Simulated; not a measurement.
# C₄H₉AlF₂: single points with varied inputs

Aim: run C₄H₉AlF₂ under a spread of inputs, and see what each costs and gives.

Computed with an electronic-structure code, Gaussian basis. Level: the settings change from run to run.

## 1. The molecule

An earlier PBE0-D4 in a triple-zeta def2 set relaxation fixed the geometry.

SMILES `CC(C)[CH2][Al]([F])[F]`, 16 atoms, charge 0, spin multiplicity 1.

Atoms are counted from 1 here; the program's logs count them from 0.

Bond lengths: C1–C2 1.523 Å, C1–H8 1.093 Å, C1–H9 1.093 Å, C1–H10 1.095 Å, C2–C3 1.522 Å, C2–C4 1.532 Å, C2–H11 1.097 Å, C3–H12 1.096 Å, C3–H13 1.095 Å, C3–H14 1.093 Å, C4–Al5 1.938 Å, C4–H15 1.098 Å, C4–H16 1.098 Å, Al5–F6 1.645 Å, Al5–F7 1.646 Å. Angles: C2–C1–H8 111.4°, C2–C1–H9 111.3°, C2–C1–H10 110.6°, H8–C1–H9 108.0°, H8–C1–H10 107.8°, H9–C1–H10 107.7°, C1–C2–C3 110.7°, C1–C2–C4 111.1°, C1–C2–H11 108.0°, C3–C2–C4 110.9°, C3–C2–H11 107.7°, C4–C2–H11 108.3°, C2–C3–H12 111.7°, C2–C3–H13 110.7°, C2–C3–H14 111.6°, H12–C3–H13 108.1°, H12–C3–H14 106.9°, H13–C3–H14 107.6° and more.

Coordinates:

| atom | x (Å) | y (Å) | z (Å) |
| --- | --- | --- | --- |
| C1 | 0.0824 | -1.9367 | 0.0961 |
| C2 | 0.3682 | -0.4415 | 0.1377 |
| C3 | 0.7934 | 0.0645 | -1.2337 |
| C4 | -0.8448 | 0.3375 | 0.6570 |
| Al5 | -0.5822 | 2.2544 | 0.7676 |
| F6 | -1.8293 | 3.3221 | 0.6642 |
| F7 | 0.9101 | 2.9101 | 0.9992 |
| H8 | 0.9563 | -2.5005 | -0.2413 |
| H9 | -0.2019 | -2.3132 | 1.0816 |
| H10 | -0.7411 | -2.1515 | -0.5925 |
| H11 | 1.2047 | -0.2763 | 0.8277 |
| H12 | 1.0950 | 1.1181 | -1.2016 |
| H13 | -0.0254 | -0.0335 | -1.9541 |
| H14 | 1.6457 | -0.4976 | -1.6227 |
| H15 | -1.7135 | 0.1528 | 0.0113 |
| H16 | -1.1406 | -0.0312 | 1.6477 |

## 2. PBE0-DH/6-31G*

This run has a point charge of 1.00 e beside it.

The input, in.yaml:

```yaml
crystal:
  periodic: [false, false, false]
  atoms:
    - {symbol: C, position_ang: [0.082369, -1.936692, 0.096093]}
    - {symbol: C, position_ang: [0.368228, -0.441516, 0.137698]}
    - {symbol: C, position_ang: [0.793355, 0.064465, -1.233743]}
    - {symbol: C, position_ang: [-0.844840, 0.337494, 0.657046]}
    - {symbol: Al, position_ang: [-0.582153, 2.254388, 0.767593]}
    - {symbol: F, position_ang: [-1.829317, 3.322115, 0.664246]}
    - {symbol: F, position_ang: [0.910142, 2.910100, 0.999184]}
    - {symbol: H, position_ang: [0.956256, -2.500478, -0.241330]}
    - {symbol: H, position_ang: [-0.201924, -2.313234, 1.081640]}
    - {symbol: H, position_ang: [-0.741079, -2.151498, -0.592469]}
    - {symbol: H, position_ang: [1.204714, -0.276318, 0.827736]}
    - {symbol: H, position_ang: [1.095032, 1.118068, -1.201624]}
    - {symbol: H, position_ang: [-0.025415, -0.033546, -1.954102]}
    - {symbol: H, position_ang: [1.645677, -0.497613, -1.622664]}
    - {symbol: H, position_ang: [-1.713478, 0.152759, 0.011271]}
    - {symbol: H, position_ang: [-1.140565, -0.031192, 1.647726]}
basis:
  gaussian: {orbitals: "6-31G*", point_charges: [{charge: 1.00, position_ang: [6.096, -0.593, -0.005]}]}
hamiltonian: {xc: {name: PBE0-DH}}
output: {forces: true}
```

Launch:

```console
$ dft run in.yaml --threads 4 --pin off --events-out ev --progress --plain --max-ram 11315MiB
```

What it wrote (excerpt; [...] marks lines left out):

```text
Functional definition: PBE0-DH
  name "PBE0-DH"
  cite "Brémond & Adamo, J. Chem. Phys. 135, 024106 (2011) doi:10.1063/1.3604569"
  cite "Perdew, Burke & Ernzerhof, Phys. Rev. Lett. 77, 3865 (1996) doi:10.1103/PhysRevLett.77.3865"
[...]
1279 factors; integrals over basis functions are off by at most 7.3e-4 eV
[...]
mean field -16310.57233623 eV, -599.4024776536 hartree, gradient 1.9e-6 eV, S^2 0.000000; 0 other end points of the search recorded, 0 dependent functions left out
11 core orbitals not correlated: weight in the atoms' cores, before any rotation towards them, 1.000 or more for the frozen orbitals, at most 0.000 for the correlated occupied ones
reference -16310.57236015 eV, -599.4024785325 hartree; 21, 21 occupied and 95, 95 virtual orbitals, 1279 factors
second order -31.06537496 eV of doubles, -0.00000000 eV of singles
[...]
Total energy: -16314.45553202 eV, -599.5451824666 hartree
Atom 0 at     0.082369    -1.936692     0.096093 Å, force    -0.036592    -0.013420    -0.005224 eV/Å
Atom 1 at     0.368228    -0.441516     0.137698 Å, force    -0.074526    -0.020373     0.030855 eV/Å
Atom 2 at     0.793355     0.064465    -1.233743 Å, force    -0.022320     0.070796    -0.025727 eV/Å
Atom 3 at    -0.844840     0.337494     0.657046 Å, force     0.016992    -0.060821    -0.005334 eV/Å
Atom 4 at    -0.582153     2.254388     0.767593 Å, force    -0.320182     0.160797     0.065044 eV/Å
Atom 5 at    -1.829317     3.322115     0.664246 Å, force     0.080442    -0.043115    -0.021955 eV/Å
Atom 6 at     0.910142     2.910100     0.999184 Å, force     0.200120    -0.058065    -0.037341 eV/Å
Atom 7 at     0.956256    -2.500478    -0.241330 Å, force    -0.018127    -0.034481    -0.015603 eV/Å
Atom 8 at    -0.201924    -2.313234     1.081640 Å, force     0.009223     0.017561    -0.048372 eV/Å
Atom 9 at    -0.741079    -2.151498    -0.592469 Å, force     0.067230     0.005491     0.046262 eV/Å
Atom 10 at     1.204714    -0.276318     0.827736 Å, force    -0.006828     0.012967     0.045721 eV/Å
Atom 11 at     1.095032     1.118068    -1.201624 Å, force    -0.045377    -0.008087     0.012348 eV/Å
Atom 12 at    -0.025415    -0.033546    -1.954102 Å, force     0.089349     0.007348     0.033394 eV/Å
Atom 13 at     1.645677    -0.497613    -1.622664 Å, force    -0.018042    -0.055458    -0.055058 eV/Å
Atom 14 at    -1.713478     0.152759     0.011271 Å, force     0.062285    -0.015697     0.022263 eV/Å
Atom 15 at    -1.140565    -0.031192     1.647726 Å, force     0.028500     0.007666    -0.047956 eV/Å
Dipole moment:    -0.222875    -0.471870    -0.031528 e Å
```

It took 6 s on 4 threads of Intel Xeon Platinum 8488C, shared host; peak memory 0.51 GiB.

Largest force 0.364 eV/Å, dipole 2.51 D.

## 3. PBE-QIDH/def2-mTZVP

This run has unrestricted orbitals, the search for lower states set to full.

in.yaml, as its differences from that of step 2:

```diff
@@ -20,4 +20,6 @@
 basis:
-  gaussian: {orbitals: "6-31G*", point_charges: [{charge: 1.00, position_ang: [6.096, -0.593, -0.005]}]}
-hamiltonian: {xc: {name: PBE0-DH}}
+  gaussian: {orbitals: def2-mTZVP}
+magnetization: {spin_polarized: true, initial_magnetization: 0}
+hamiltonian: {xc: {name: PBE-QIDH}}
+scf: {lower_state_search: full}
 output: {forces: true}
```

Same command.

What it wrote (excerpt; [...] marks lines left out):

```text
Functional definition: PBE-QIDH
  name "PBE-QIDH"
  cite "Brémond, Sancho-García, Pérez-Jiménez & Adamo, J. Chem. Phys. 141, 031101 (2014) doi:10.1063/1.4890314"
  cite "Perdew, Burke & Ernzerhof, Phys. Rev. Lett. 77, 3865 (1996) doi:10.1103/PhysRevLett.77.3865"
[...]
1515 factors; integrals over basis functions are off by at most 1.0e-3 eV
[...]
mean field -16303.71956266 eV, -599.1506428696 hartree, gradient 4.9e-6 eV, S^2 0.000000; 0 other end points of the search recorded, 0 dependent functions left out
11 core orbitals not correlated: weight in the atoms' cores, before any rotation towards them, 1.000 or more for the frozen orbitals, at most 0.000 for the correlated occupied ones
reference -16303.71957898 eV, -599.1506434695 hartree; 21, 21 occupied and 131, 131 virtual orbitals, 1515 factors
second order -30.70593803 eV of doubles, -0.00000000 eV of singles
[...]
Atom 6 at     0.910142     2.910100     0.999184 Å, force    -0.044924    -0.018942    -0.008379 eV/Å
Atom 7 at     0.956256    -2.500478    -0.241330 Å, force    -0.128209     0.088848     0.055453 eV/Å
Atom 8 at    -0.201924    -2.313234     1.081640 Å, force     0.048524     0.062272    -0.146954 eV/Å
Atom 9 at    -0.741079    -2.151498    -0.592469 Å, force     0.127465     0.043264     0.102191 eV/Å
Atom 10 at     1.204714    -0.276318     0.827736 Å, force    -0.122933    -0.030394    -0.103233 eV/Å
Atom 11 at     1.095032     1.118068    -1.201624 Å, force    -0.029861    -0.179202    -0.013552 eV/Å
Atom 12 at    -0.025415    -0.033546    -1.954102 Å, force     0.115691     0.013798     0.120650 eV/Å
Atom 13 at     1.645677    -0.497613    -1.622664 Å, force    -0.134228     0.086755     0.065065 eV/Å
Atom 14 at    -1.713478     0.152759     0.011271 Å, force     0.134555    -0.021680     0.078708 eV/Å
Atom 15 at    -1.140565    -0.031192     1.647726 Å, force     0.054984     0.000234    -0.149806 eV/Å
Dipole moment:    -0.022882    -0.550231    -0.043204 e Å
```

Wall time 14 s (4 threads of Intel Xeon Platinum 8488C, shared host); peak memory 0.99 GiB.

Largest force 0.182 eV/Å, dipole 2.65 D, ⟨S²⟩ 0.000.

## 4. CAM-B3LYP/def2-TZVP

in.yaml, as its differences from that of step 3:

```diff
@@ -20,6 +20,4 @@
 basis:
-  gaussian: {orbitals: def2-mTZVP}
-magnetization: {spin_polarized: true, initial_magnetization: 0}
-hamiltonian: {xc: {name: PBE-QIDH}}
-scf: {lower_state_search: full}
+  gaussian: {orbitals: def2-TZVP}
+hamiltonian: {xc: {name: CAM-B3LYP}}
 output: {forces: true}
```

Launched as before.

What it wrote (excerpt; [...] marks lines left out):

```text
Functional definition: CAM-B3LYP
  name "CAM-B3LYP"
  cite "Yanai, Tew & Handy, Chem. Phys. Lett. 393, 51 (2004) doi:10.1016/j.cplett.2004.06.011"
  cite "Iikura, Tsuneda, Yanai & Hirao, J. Chem. Phys. 115, 3540 (2001) doi:10.1063/1.1383587"
  cite "Becke, Phys. Rev. A 38, 3098 (1988) doi:10.1103/PhysRevA.38.3098"
  cite "Lee, Yang & Parr, Phys. Rev. B 37, 785 (1988) doi:10.1103/PhysRevB.37.785"
  cite "Vosko, Wilk & Nusair, Can. J. Phys. 58, 1200 (1980) doi:10.1139/p80-159"
[...]
  # Exact exchange under (alpha + beta erf(omega r))/r, Becke's under what is left of 1/r.
[...]
1687 factors; their error is unknown
471 factors; integrals over basis functions are off by at most 1.2e-5 eV
[...]
mean field -16331.09927136 eV, -600.1568286060 hartree, gradient 3.4e-5 eV, S^2 0.000000; 0 other end points of the search recorded, 0 dependent functions left out
[...]
Atom 6 at     0.910142     2.910100     0.999184 Å, force    -0.051723    -0.013282    -0.006934 eV/Å
Atom 7 at     0.956256    -2.500478    -0.241330 Å, force    -0.052898     0.028613     0.022641 eV/Å
Atom 8 at    -0.201924    -2.313234     1.081640 Å, force     0.018781     0.017058    -0.057876 eV/Å
Atom 9 at    -0.741079    -2.151498    -0.592469 Å, force     0.047871     0.007144     0.039789 eV/Å
Atom 10 at     1.204714    -0.276318     0.827736 Å, force    -0.058616    -0.018488    -0.050501 eV/Å
Atom 11 at     1.095032     1.118068    -1.201624 Å, force    -0.013857    -0.078198    -0.012180 eV/Å
Atom 12 at    -0.025415    -0.033546    -1.954102 Å, force     0.048831     0.003781     0.036917 eV/Å
Atom 13 at     1.645677    -0.497613    -1.622664 Å, force    -0.050579     0.033547     0.021205 eV/Å
Atom 14 at    -1.713478     0.152759     0.011271 Å, force     0.064011     0.006562     0.047403 eV/Å
Atom 15 at    -1.140565    -0.031192     1.647726 Å, force     0.026150     0.022584    -0.076650 eV/Å
Dipole moment:    -0.011915    -0.520419    -0.044469 e Å
```

It took 6.5 s on 4 threads of Intel Xeon Platinum 8488C, shared host; peak memory 1.1 GiB.

Largest force 0.154 eV/Å, dipole 2.51 D.

## 5. r2SCAN/aug-pcseg-2

Set apart from the defaults: charge -1, multiplicity 2, atoms shaken by 0.08 Å, a point charge of 1.00 e beside it.

The input, in.yaml:

```yaml
crystal:
  periodic: [false, false, false]
  atoms:
    - {symbol: C, position_ang: [0.018077, -1.978177, 0.124707]}
    - {symbol: C, position_ang: [0.312639, -0.353183, 0.098154]}
    - {symbol: C, position_ang: [0.838378, 0.116611, -1.252277]}
    - {symbol: C, position_ang: [-0.698642, 0.377472, 0.544736]}
    - {symbol: Al, position_ang: [-0.558788, 2.262977, 0.829280]}
    - {symbol: F, position_ang: [-1.921169, 3.318829, 0.558674]}
    - {symbol: F, position_ang: [0.932063, 2.842383, 1.010965]}
    - {symbol: H, position_ang: [0.901084, -2.395252, -0.243615]}
    - {symbol: H, position_ang: [-0.286368, -2.311201, 1.075525]}
    - {symbol: H, position_ang: [-0.668893, -2.240478, -0.533751]}
    - {symbol: H, position_ang: [1.198088, -0.402523, 0.834939]}
    - {symbol: H, position_ang: [0.967512, 1.076567, -1.264598]}
    - {symbol: H, position_ang: [-0.058921, 0.043164, -2.074604]}
    - {symbol: H, position_ang: [1.643452, -0.465608, -1.581466]}
    - {symbol: H, position_ang: [-1.653988, 0.220161, -0.005132]}
    - {symbol: H, position_ang: [-1.068921, 0.036658, 1.725327]}
basis:
  gaussian: {orbitals: aug-pcseg-2, point_charges: [{charge: 1.00, position_ang: [6.233, 0.942, -0.887]}]}
total_charge: -1
magnetization: {spin_polarized: true, initial_magnetization: 1}
hamiltonian: {xc: {name: r2SCAN}}
```

Launched as before.

What it wrote (excerpt; [...] marks lines left out):

```text
Functional definition: r2SCAN
  name "r2SCAN"
  cite "Furness, Kaplan, Ning, Perdew & Sun, J. Phys. Chem. Lett. 11, 8208 (2020) doi:10.1021/acs.jpclett.0c02405"
  cite "Furness, Kaplan, Ning, Perdew & Sun, J. Phys. Chem. Lett. 11, 9248 (2020) doi:10.1021/acs.jpclett.0c03077"
  parent r2scan
[...]
2071 factors; their error is unknown
[...]
a density is far from that of the atoms, so the factors are made again for it
3440 factors; integrals over basis functions are off by at most 1.1e-3 eV
[...]
mean field -16331.97114602 eV, -600.1888694085 hartree, gradient 3.8e-5 eV, S^2 0.750011; 0 other end points of the search recorded, 0 dependent functions left out
reference -16331.97126130 eV, -600.1888736449 hartree; 33, 32 occupied and 500, 501 virtual orbitals, 3440 factors
Total energy: -16331.97126130 eV, -600.1888736449 hartree
```

It took 1.8 min on 4 threads of Intel Xeon Platinum 8488C, shared host; peak memory 4.2 GiB.

⟨S²⟩ 0.750.

[end of part 1 of 2]
